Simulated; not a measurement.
# CW (triplet): energies up the ladder

Wanted for CW (triplet): energies up the ladder. Spin multiplicity 3.

Program: an electronic-structure code. Level of theory: the levels named in each step. These are calculated values, not measurements.

**Measured values to compare with.**

Laser-induced fluorescence was measured on WC in a rotationally cold pulsed supersonic beam, made by ablating tungsten into argon containing a little methane [1]. For $^{184}\mathrm{W}^{12}\mathrm{C}$, the $R(1)$ line from $X\,^3\Delta_1$, $v=0$ to $[20.6]\,\Omega=2$, $v'=4$ lies at $618093845 \pm 20$ MHz, the uncertainty being systematic [1]. This is a single rovibronic line, not a band maximum or a purely electronic excitation energy. In $^{183}\mathrm{W}^{12}\mathrm{C}$, the $^{183}\mathrm{W}$ magnetic hyperfine constant $h$ is $-1171 \pm 4$ MHz in the ground state and $1258 \pm 6$ MHz in the excited level, with $1\sigma$ fitting errors [1]. An earlier experiment, quoted in the same paper, gave $-1363 \pm 17$ MHz for the ground state [1]; the two results differ by far more than their fitting errors.

Further constants of $X\,^3\Delta_1$ are quoted from earlier experiments. The rotational constant is $B = 0.509$ cm$^{-1}$ and the dipole moment is 1.53 a.u. [1]. The parallel molecular $g$ factor, $G_\parallel = 0.022$ [1], is a diagonal electronic matrix element and should not be read as an electron-spin $g$ value. The $^3\Delta_2$ state lies 1194 cm$^{-1}$ above $^3\Delta_1$ [1].

Sources

[1] "Optical Spectroscopy of Tungsten Carbide for Uncertainty Analysis in Electron Electric Dipole Moment Search" (2012, arXiv:1212.5744)

The values used for the comparison:

Liu, Meijer, Perez-Rios, Phys. Chem. Chem. Phys. 22 (2020) 24191 reports, for the gas of CW: dipole moment 3.9 D.

The results are compared with them further down.

## Step 1: Starting point

Bond lengths: C1–W2 1.895 Å.

As a file:

```xyz
2

C     0.0000    0.0000    0.0000
W     0.0000    0.0000    1.8947
```

## Step 2: A rough first relaxation, PBE-D4/def2-SVPD

input.yaml reads:

```yaml
crystal:
  periodic: [false, false, false]
  atoms:
    - { symbol: C, position_ang: [0.0, 0.0, 0.0] }
    - { symbol: W, position_ang: [0.0, 0.0, 1.89472] }
magnetization:
  spin_polarized: true
  initial_magnetization: 2
basis:
  gaussian: { orbitals: def2-SVPD }
hamiltonian:
  xc: pbe
  dispersion: d4
relax:
  f_tol: 0.03
  max_steps: 200
```

Started as:

```console
$ dft run input.yaml --threads 4 --pin off --max-ram 10240MiB --backend cpu --events-out ev --progress --plain --runs-dir out
```

What it wrote (excerpt; [...] marks lines left out):

```text
Warning: RAYON_NUM_THREADS=4 ignored (pool sized by the plan → 4); use --threads N
[...]
Functional definition: PBE
[...]
485 factors; their error is unknown
[...]
mean field -2854.64784944 eV, -104.9063735170 hartree, gradient 3.2e-6 eV, S^2 2.315140; 15 other end points of the search recorded, 0 dependent functions left out
[...]
reference -2854.64788321 eV, -104.9063747582 hartree; 11, 9 occupied and 44, 46 virtual orbitals, 485 factors
relax step   1: F+E_penalty+E_count = -2854.68407746 eV  Δ(F+E_penalty+E_count) = +0.000e0 eV  max|allowed force component| = 4.426e0 eV/Å  Δτ_max = 0.0000 Å  (842 SCF iters, accepted)
[...]
relax step   3: F+E_penalty+E_count = -2855.11621745 eV  Δ(F+E_penalty+E_count) = -1.382e-2 eV  max|allowed force component| = 3.716e-1 eV/Å  Δτ_max = 0.0182 Å  (49 SCF iters, accepted)
[...]
relax step   4: F+E_penalty+E_count = -2855.11779445 eV  Δ(F+E_penalty+E_count) = -1.577e-3 eV  max|allowed force component| = 2.238e-2 eV/Å  Δτ_max = 0.0040 Å  (63 SCF iters, accepted)
485 factors; their error is unknown
[...]
mean field -2855.08103379 eV, -104.9222927484 hartree, gradient 5.9e-6 eV, S^2 2.030246; 5 other end points of the search recorded, 0 dependent functions left out
[...]
reference -2855.08106787 eV, -104.9222940007 hartree; 11, 9 occupied and 44, 46 virtual orbitals, 485 factors
Total energy: -2855.11782852 eV, -104.9236449299 hartree
Atom 0 at    -0.000000     0.000000     0.086099 Å, force     0.000000    -0.000000    -0.022379 eV/Å
Atom 1 at     0.000000    -0.000000     1.808621 Å, force    -0.000000     0.000000     0.022379 eV/Å
Dipole moment:     0.000000     0.000000     0.855275 e Å
```

It took 8.3 s on 4 threads of Intel Xeon 6975P-C (Granite Rapids), shared host; peak memory 0.15 GiB.

The steps of the relaxation:

```
step  energy from step 1 (eV)  largest force component (eV/Å)
   1                   0.0000                          4.4258
   2                  -0.4183                          1.0755
   3                  -0.4321                          0.3716
   4                  -0.4337                          0.0224
```

Step 1 is the start.

Before: Bond lengths: C1–W2 1.895 Å.

After: Bond lengths: C1–W2 1.723 Å.

## Step 3: Relaxation, PBE0-D4/def2-TZVPPD

input.yaml reads:

```yaml
crystal:
  periodic: [false, false, false]
  atoms:
    - { symbol: C, position_ang: [0.0, 0.0, 0.08609907] }
    - { symbol: W, position_ang: [0.0, 0.0, 1.80862093] }
magnetization:
  spin_polarized: true
  initial_magnetization: 2
basis:
  gaussian: { orbitals: def2-TZVPPD.json }
hamiltonian:
  xc: pbe0
  dispersion: d4
relax:
  f_tol: 0.002
  max_steps: 150
```

Started as:

```console
$ dft run input.yaml --threads 4 --pin off --max-ram 10240MiB --backend cpu --events-out ev --progress --plain --runs-dir out
```

What it wrote (excerpt; [...] marks lines left out):

```text
Warning: RAYON_NUM_THREADS=4 ignored (pool sized by the plan → 4); use --threads N
[...]
Functional definition: PBE0
[...]
601 factors; their error is unknown
[...]
mean field -2854.87665952 eV, -104.9147821326 hartree, gradient 8.4e-6 eV, S^2 2.065147; 3 other end points of the search recorded, 0 dependent functions left out
[...]
reference -2854.87668659 eV, -104.9147831271 hartree; 11, 9 occupied and 85, 87 virtual orbitals, 601 factors
relax step   1: F+E_penalty+E_count = -2854.90731813 eV  Δ(F+E_penalty+E_count) = +0.000e0 eV  max|allowed force component| = 1.083e0 eV/Å  Δτ_max = 0.0000 Å  (95 SCF iters, accepted)
[...]
relax step   3: F+E_penalty+E_count = -2854.92203543 eV  Δ(F+E_penalty+E_count) = -1.254e-3 eV  max|allowed force component| = 1.480e-2 eV/Å  Δτ_max = 0.0040 Å  (53 SCF iters, accepted)
[...]
relax step   4: F+E_penalty+E_count = -2854.92203791 eV  Δ(F+E_penalty+E_count) = -2.472e-6 eV  max|allowed force component| = 9.344e-4 eV/Å  Δτ_max = 0.0002 Å  (56 SCF iters, accepted)
601 factors; their error is unknown
[...]
mean field -2854.89130031 eV, -104.9153201717 hartree, gradient 2.7e-5 eV, S^2 2.052273; 4 other end points of the search recorded, 0 dependent functions left out
[...]
reference -2854.89132732 eV, -104.9153211641 hartree; 11, 9 occupied and 85, 87 virtual orbitals, 601 factors
Total energy: -2854.92206491 eV, -104.9164507498 hartree
Atom 0 at    -0.000000    -0.000000     0.099340 Å, force    -0.000000    -0.000000     0.000934 eV/Å
Atom 1 at     0.000000     0.000000     1.795380 Å, force     0.000000     0.000000    -0.000934 eV/Å
Dipole moment:     0.000000     0.000000     0.882722 e Å
```

It took 3.7 s on 4 threads of Intel Xeon 6975P-C (Granite Rapids), shared host; peak memory 0.19 GiB.

Step by step:

```
step  E - E(step 1) (eV)  largest force component (eV/Å)
   1              0.0000                          1.0833
   2             -0.0135                          0.3279
   3             -0.0147                          0.0148
   4             -0.0147                          0.0009
```

Step 1 is the start.

Before: Bond lengths: C1–W2 1.723 Å.

After: Bond lengths: C1–W2 1.696 Å.

## Step 4: Frequencies, PBE0-D4/def2-TZVPPD

input.yaml reads:

```yaml
crystal:
  periodic: [false, false, false]
  atoms:
    - { symbol: C, position_ang: [0.0, 0.0, 0.09934009] }
    - { symbol: W, position_ang: [0.0, 0.0, 1.79537991] }
magnetization:
  spin_polarized: true
  initial_magnetization: 2
basis:
  gaussian: { orbitals: def2-TZVPPD.json }
hamiltonian:
  xc: pbe0
  dispersion: d4
phonons: {}
```

Started as:

```console
$ dft run input.yaml --threads 4 --pin off --max-ram 10240MiB --backend cpu --events-out ev --progress --plain --runs-dir out
```

What it wrote (excerpt; [...] marks lines left out):

```text
Warning: RAYON_NUM_THREADS=4 ignored (pool sized by the plan → 4); use --threads N
[...]
[... 1 set-up line as earlier in the session ...]
[...]
601 factors; their error is unknown
[...]
mean field -2854.89130031 eV, -104.9153201717 hartree, gradient 1.1e-5 eV, S^2 2.052273; 3 other end points of the search recorded, 0 dependent functions left out
[...]
reference -2854.89132732 eV, -104.9153211641 hartree; 11, 9 occupied and 85, 87 virtual orbitals, 601 factors
[...]
601 factors; their error is unknown
mean field -2854.89130032 eV, -104.9153201718 hartree, gradient 1.7e-6 eV, S^2 2.052274; 0 other end points of the search recorded, 0 dependent functions left out
[...]
reference -2854.89132732 eV, -104.9153211643 hartree; 11, 9 occupied and 85, 87 virtual orbitals, 601 factors
[...]
601 factors; their error is unknown
[...]
reference -2854.89132732 eV, -104.9153211643 hartree; 11, 9 occupied and 85, 87 virtual orbitals, 601 factors
[...]
601 factors; their error is unknown
[...]
mean field -2854.89116856 eV, -104.9153153297 hartree, gradient 2.0e-6 eV, S^2 2.053368; 0 other end points of the search recorded, 0 dependent functions left out
[...]
reference -2854.89119557 eV, -104.9153163224 hartree; 11, 9 occupied and 85, 87 virtual orbitals, 601 factors
[...]
601 factors; their error is unknown
mean field -2854.89115671 eV, -104.9153148942 hartree, gradient 2.1e-6 eV, S^2 2.051202; 0 other end points of the search recorded, 0 dependent functions left out
[...]
reference -2854.89118371 eV, -104.9153158864 hartree; 11, 9 occupied and 85, 87 virtual orbitals, 601 factors
Total energy: -2854.92206491 eV, -104.9164507498 hartree
Atom 0 at     0.000000     0.000000     0.099340 Å, force    -0.000000    -0.000000     0.000932 eV/Å
Atom 1 at     0.000000     0.000000     1.795380 Å, force     0.000000     0.000000    -0.000932 eV/Å
Dipole moment:    -0.000000     0.000000     0.882723 e Å
Vibrations: 1030.81 cm⁻¹, zero-point energy 0.063902 eV
```

It took 5.5 s on 4 threads of Intel Xeon 6975P-C (Granite Rapids), shared host; peak memory 0.19 GiB.

Harmonic frequencies (cm⁻¹; negative: imaginary): 1031.

## Step 5: Single point, PBE-D4/def2-TZVPPD

input.yaml, as its differences from that of step 4:

```diff
@@ -11,4 +11,3 @@
 hamiltonian:
-  xc: pbe0
+  xc: pbe
   dispersion: d4
-phonons: {}
```

Started as:

```console
$ dft run input.yaml --threads 4 --pin off --max-ram 10240MiB --backend cpu --events-out ev --progress --plain --runs-dir out
```

What it wrote (excerpt; [...] marks lines left out):

```text
Warning: RAYON_NUM_THREADS=4 ignored (pool sized by the plan → 4); use --threads N
[...]
[... 1 set-up line as earlier in the session ...]
[...]
520 factors; their error is unknown
[...]
mean field -2856.46107259 eV, -104.9730082389 hartree, gradient 2.0e-6 eV, S^2 2.029162; 1 other end points of the search recorded, 0 dependent functions left out
reference -2856.46110841 eV, -104.9730095552 hartree; 11, 9 occupied and 85, 87 virtual orbitals, 520 factors
Total energy: -2856.49796621 eV, -104.9743640544 hartree
```

Run time: 4.9 s. Hardware: 4 threads of Intel Xeon 6975P-C (Granite Rapids), shared host; peak memory 0.22 GiB.

## Step 6: Single point, r2SCAN-D4/def2-TZVPPD

input.yaml, as its differences from that of step 5:

```diff
@@ -11,3 +11,3 @@
 hamiltonian:
-  xc: pbe
+  xc: r2scan
   dispersion: d4
```

Started as:

```console
$ dft run input.yaml --threads 4 --pin off --max-ram 10240MiB --backend cpu --events-out ev --progress --plain --runs-dir out
```

What it wrote:

```text
Warning: RAYON_NUM_THREADS=4 ignored (pool sized by the plan → 4); use --threads N
Engine: dft, x86_64-unknown-linux-gnu
Functional definition: r2SCAN
  parameter k0 = 0.174
  parameter k1 = 0.065
  parameter a1 = 4.9479
  exchange = r2scan_x(k0 = k0, k1 = k1, a1 = a1)
  correlation = r2scan_c
520 factors; their error is unknown
mean field evaluation 1: about -2838.5149 eV, gradient 6.5e1 eV
mean field evaluation 2: about -2686.0102 eV, gradient 1.4e2 eV
mean field evaluation 4: about -2856.0059 eV, gradient 1.4e1 eV
mean field evaluation 8: about -2856.9400 eV, gradient 3.6e-1 eV
mean field evaluation 16: about -2856.9396 eV, gradient 1.6e-3 eV
mean field evaluation 32: about -2854.8969 eV, gradient 1.9e1 eV
mean field evaluation 64: about -2856.7949 eV, gradient 9.1e-4 eV
mean field evaluation 96: about -2855.8927 eV, gradient 1.3e-1 eV
mean field -2856.93961125 eV, -104.9905942102 hartree, gradient 8.3e-6 eV, S^2 2.065885; 9 other end points of the search recorded, 0 dependent functions left out
reference -2856.93962834 eV, -104.9905948382 hartree; 11, 9 occupied and 85, 87 virtual orbitals, 520 factors
Total energy: -2856.94619563 eV, -104.9908361818 hartree
```

Run time: 5.2 s. Hardware: 4 threads of Intel Xeon 6975P-C (Granite Rapids), shared host; peak memory 0.26 GiB.

## Step 7: Single point, B3LYP-D4/def2-TZVPPD

input.yaml, as its differences from that of step 6:

```diff
@@ -11,3 +11,3 @@
 hamiltonian:
-  xc: r2scan
+  xc: { name: B3LYP }
   dispersion: d4
```

Started as:

```console
$ dft run input.yaml --threads 4 --pin off --max-ram 10240MiB --backend cpu --events-out ev --progress --plain --runs-dir out
```

What it wrote:

```text
Warning: RAYON_NUM_THREADS=4 ignored (pool sized by the plan → 4); use --threads N
[... 1 set-up line as earlier in the session ...]
Functional definition: B3LYP
  parameter a0 = 0.2
  parameter ax = 0.72
  parameter ac = 0.81
  exchange = (1 - a0 - ax)*slater_x + ax*b88_x + a0*exact_x
  correlation = (1 - ac)*vwn_rpa_c + ac*lyp_c
591 factors; their error is unknown
mean field evaluation 1: about -2838.6471 eV, gradient 6.6e1 eV
mean field evaluation 2: about -2698.7623 eV, gradient 1.4e2 eV
mean field evaluation 4: about -2856.4276 eV, gradient 1.3e1 eV
mean field evaluation 8: about -2857.2223 eV, gradient 8.2e-2 eV
mean field evaluation 16: about -2857.2387 eV, gradient 2.3e-4 eV
mean field evaluation 32: about -2857.1903 eV, gradient 2.9e0 eV
mean field -2857.23866958 eV, -105.0015844011 hartree, gradient 1.7e-5 eV, S^2 2.025905; 5 other end points of the search recorded, 0 dependent functions left out
reference -2857.23884665 eV, -105.0015909085 hartree; 11, 9 occupied and 85, 87 virtual orbitals, 591 factors
Total energy: -2857.30093874 eV, -105.0038727506 hartree
```

It took 0.99 s on 4 threads of Intel Xeon 6975P-C (Granite Rapids), shared host; peak memory 0.18 GiB.

## Step 8: Single point, wB97M-V/def2-TZVPPD

input.yaml, as its differences from that of step 7:

```diff
@@ -11,3 +11,2 @@
 hamiltonian:
-  xc: { name: B3LYP }
-  dispersion: d4
+  xc: { name: wB97M-V }
```

Started as:

```console
$ dft run input.yaml --threads 4 --pin off --max-ram 10240MiB --backend cpu --events-out ev --progress --plain --runs-dir out
```

What it wrote (excerpt; [...] marks lines left out):

```text
Warning: RAYON_NUM_THREADS=4 ignored (pool sized by the plan → 4); use --threads N
[...]
Functional definition: wB97M-V
[...]
  gx(w, u) = 1 - cx + cx01*u + cx10*w
  gss(w, u) = css00 + css04*u^4 + css10*w + css20*w^2 + css43*w^4*u^3
  gos(w, u) = cos00 + cos10*w + (cos20 + cos21*u)*w^2 + (cos60 + cos61*u)*w^6
[...]
      + integral(e_c_pw_mod_opposite_spin*gos(b97_w_opposite, b97_u_opposite)) + vv10(b, c)
523 factors; their error is unknown
128 factors; integrals over basis functions are off by at most 6.4e-5 eV
[...]
mean field -2853.42399750 eV, -104.8613977878 hartree, gradient 1.9e-5 eV, S^2 2.024833; 5 other end points of the search recorded, 0 dependent functions left out
reference -2853.42403646 eV, -104.8613992197 hartree; 11, 9 occupied and 85, 87 virtual orbitals, 523 factors
Total energy: -2853.42403646 eV, -104.8613992197 hartree
```

Wall time 5 s (4 threads of Intel Xeon 6975P-C (Granite Rapids), shared host); peak memory 0.35 GiB.

## Step 9: Single point, B2PLYP/def2-TZVPPD

input.yaml, as its differences from that of step 8:

```diff
@@ -11,2 +11,2 @@
 hamiltonian:
-  xc: { name: wB97M-V }
+  xc: { name: B2PLYP }
```

Started as:

```console
$ dft run input.yaml --threads 4 --pin off --max-ram 10240MiB --backend cpu --events-out ev --progress --plain --runs-dir out
```

What it wrote (excerpt; [...] marks lines left out):

```text
Warning: RAYON_NUM_THREADS=4 ignored (pool sized by the plan → 4); use --threads N
[...]
Functional definition: B2PLYP
[...]
612 factors; integrals over basis functions are off by at most 1.1e-3 eV
[...]
mean field -2847.33759174 eV, -104.6377265015 hartree, gradient 7.1e-6 eV, S^2 2.114846; 6 other end points of the search recorded, 0 dependent functions left out
1 core orbitals not correlated: weight in the atoms' cores, before any rotation towards them, 1.000 or more for the frozen orbitals, at most 0.000 for the correlated occupied ones
reference -2847.33770313 eV, -104.6377305953 hartree; 10, 8 occupied and 85, 87 virtual orbitals, 612 factors
second order -19.81130098 eV of doubles, -0.00000000 eV of singles
Total energy: -2852.68675440 eV, -104.8343046036 hartree
```

Wall time 2.3 s (4 threads of Intel Xeon 6975P-C (Granite Rapids), shared host); peak memory 0.24 GiB.

## Step 10: Single point, LDA/def2-TZVPPD

input.yaml, as its differences from that of step 9:

```diff
@@ -11,2 +11,2 @@
 hamiltonian:
-  xc: { name: B2PLYP }
+  xc: lda
```

Started as:

```console
$ dft run input.yaml --threads 4 --pin off --max-ram 10240MiB --backend cpu --events-out ev --progress --plain --runs-dir out
```

What it wrote (excerpt; [...] marks lines left out):

```text
Warning: RAYON_NUM_THREADS=4 ignored (pool sized by the plan → 4); use --threads N
[...]
Functional definition: SPW92
[...]
520 factors; their error is unknown
[...]
mean field -2843.57032458 eV, -104.4992819870 hartree, gradient 3.4e-6 eV, S^2 2.017993; 8 other end points of the search recorded, 0 dependent functions left out
reference -2843.57035661 eV, -104.4992831640 hartree; 11, 9 occupied and 85, 87 virtual orbitals, 520 factors
Total energy: -2843.57035661 eV, -104.4992831640 hartree
```

It took 1.8 s on 4 threads of Intel Xeon 6975P-C (Granite Rapids), shared host; peak memory 0.21 GiB.

## Step 11: Single point, PBE0-D4/def2-SVPD

input.yaml, as its differences from that of step 10:

```diff
@@ -9,4 +9,5 @@
 basis:
-  gaussian: { orbitals: def2-TZVPPD.json }
+  gaussian: { orbitals: def2-SVPD }
 hamiltonian:
-  xc: lda
+  xc: pbe0
+  dispersion: d4
```

Started as:

```console
$ dft run input.yaml --threads 4 --pin off --max-ram 10240MiB --backend cpu --events-out ev --progress --plain --runs-dir out
```

What it wrote:

```text
Warning: RAYON_NUM_THREADS=4 ignored (pool sized by the plan → 4); use --threads N
[... 2 set-up lines as earlier in the session ...]
  parameter a = 0.25
  parameter kappa = 0.804
  parameter beta = 0.06672455060314922
  exchange = (1 - a)*pbe_x(kappa = kappa, mu = beta*pi^2/3) + a*exact_x
  correlation = pbe_c(beta = beta)
525 factors; their error is unknown
mean field evaluation 1: about -2840.0429 eV, gradient 5.4e1 eV
mean field evaluation 2: about -2728.7710 eV, gradient 1.3e2 eV
mean field evaluation 4: about -2852.9355 eV, gradient 9.3e0 eV
mean field evaluation 8: about -2853.4142 eV, gradient 2.1e-1 eV
mean field evaluation 16: about -2853.4651 eV, gradient 3.5e-4 eV
mean field evaluation 32: about -2852.4597 eV, gradient 7.8e0 eV
mean field -2853.46507038 eV, -104.8629071884 hartree, gradient 9.0e-6 eV, S^2 2.046716; 3 other end points of the search recorded, 0 dependent functions left out
reference -2853.46509594 eV, -104.8629081277 hartree; 11, 9 occupied and 44, 46 virtual orbitals, 525 factors
Total energy: -2853.49583353 eV, -104.8640377134 hartree
```

It took 0.45 s on 4 threads of Intel Xeon 6975P-C (Granite Rapids), shared host; peak memory 0.13 GiB.

## Step 12: Single point, PBE-D4/def2-SVPD

input.yaml, as its differences from that of step 11:

```diff
@@ -11,3 +11,3 @@
 hamiltonian:
-  xc: pbe0
+  xc: pbe
   dispersion: d4
```

Started as:

```console
$ dft run input.yaml --threads 4 --pin off --max-ram 10240MiB --backend cpu --events-out ev --progress --plain --runs-dir out
```

What it wrote (excerpt; [...] marks lines left out):

```text
Warning: RAYON_NUM_THREADS=4 ignored (pool sized by the plan → 4); use --threads N
[...]
[... 1 set-up line as earlier in the session ...]
[...]
485 factors; their error is unknown
[...]
mean field -2855.06470384 eV, -104.9216926337 hartree, gradient 2.6e-6 eV, S^2 2.025721; 5 other end points of the search recorded, 0 dependent functions left out
reference -2855.06473802 eV, -104.9216938900 hartree; 11, 9 occupied and 44, 46 virtual orbitals, 485 factors
Total energy: -2855.10159582 eV, -104.9230483892 hartree
```

Wall time 2.1 s (4 threads of Intel Xeon 6975P-C (Granite Rapids), shared host); peak memory 0.14 GiB.

## Step 13: The anion of multiplicity 2 at the same geometry, PBE0-D4/def2-TZVPPD

input.yaml, as its differences from that of step 12:

```diff
@@ -7,7 +7,8 @@
   spin_polarized: true
-  initial_magnetization: 2
+  initial_magnetization: 1
+total_charge: -1
 basis:
-  gaussian: { orbitals: def2-SVPD }
+  gaussian: { orbitals: def2-TZVPPD.json }
 hamiltonian:
-  xc: pbe
+  xc: pbe0
   dispersion: d4
```

Started as:

```console
$ dft run input.yaml --threads 4 --pin off --max-ram 10240MiB --backend cpu --events-out ev --progress --plain --runs-dir out
```

What it wrote (excerpt; [...] marks lines left out):

```text
Warning: RAYON_NUM_THREADS=4 ignored (pool sized by the plan → 4); use --threads N
[... 7 set-up lines as earlier in the session ...]
601 factors; their error is unknown
mean field evaluation 1: about -2849.2156 eV, gradient 4.0e1 eV
mean field evaluation 2: about -2742.3434 eV, gradient 1.3e2 eV
mean field evaluation 4: about -2856.3063 eV, gradient 7.7e0 eV
mean field evaluation 8: about -2856.6173 eV, gradient 9.6e-2 eV
mean field evaluation 16: about -2856.6388 eV, gradient 7.5e-4 eV
mean field evaluation 32: about -2849.2156 eV, gradient 4.0e1 eV
mean field -2856.65052899 eV, -104.9799706331 hartree, gradient 2.4e-5 eV, S^2 0.972324; 7 other end points of the search recorded, 0 dependent functions left out
reference -2856.65055273 eV, -104.9799715054 hartree; 11, 10 occupied and 85, 86 virtual orbitals, 601 factors
Total energy: -2856.69212056 eV, -104.9814990950 hartree
```

It took 2 s on 4 threads of Intel Xeon 6975P-C (Granite Rapids), shared host; peak memory 0.23 GiB.

[end of part 1 of 2]
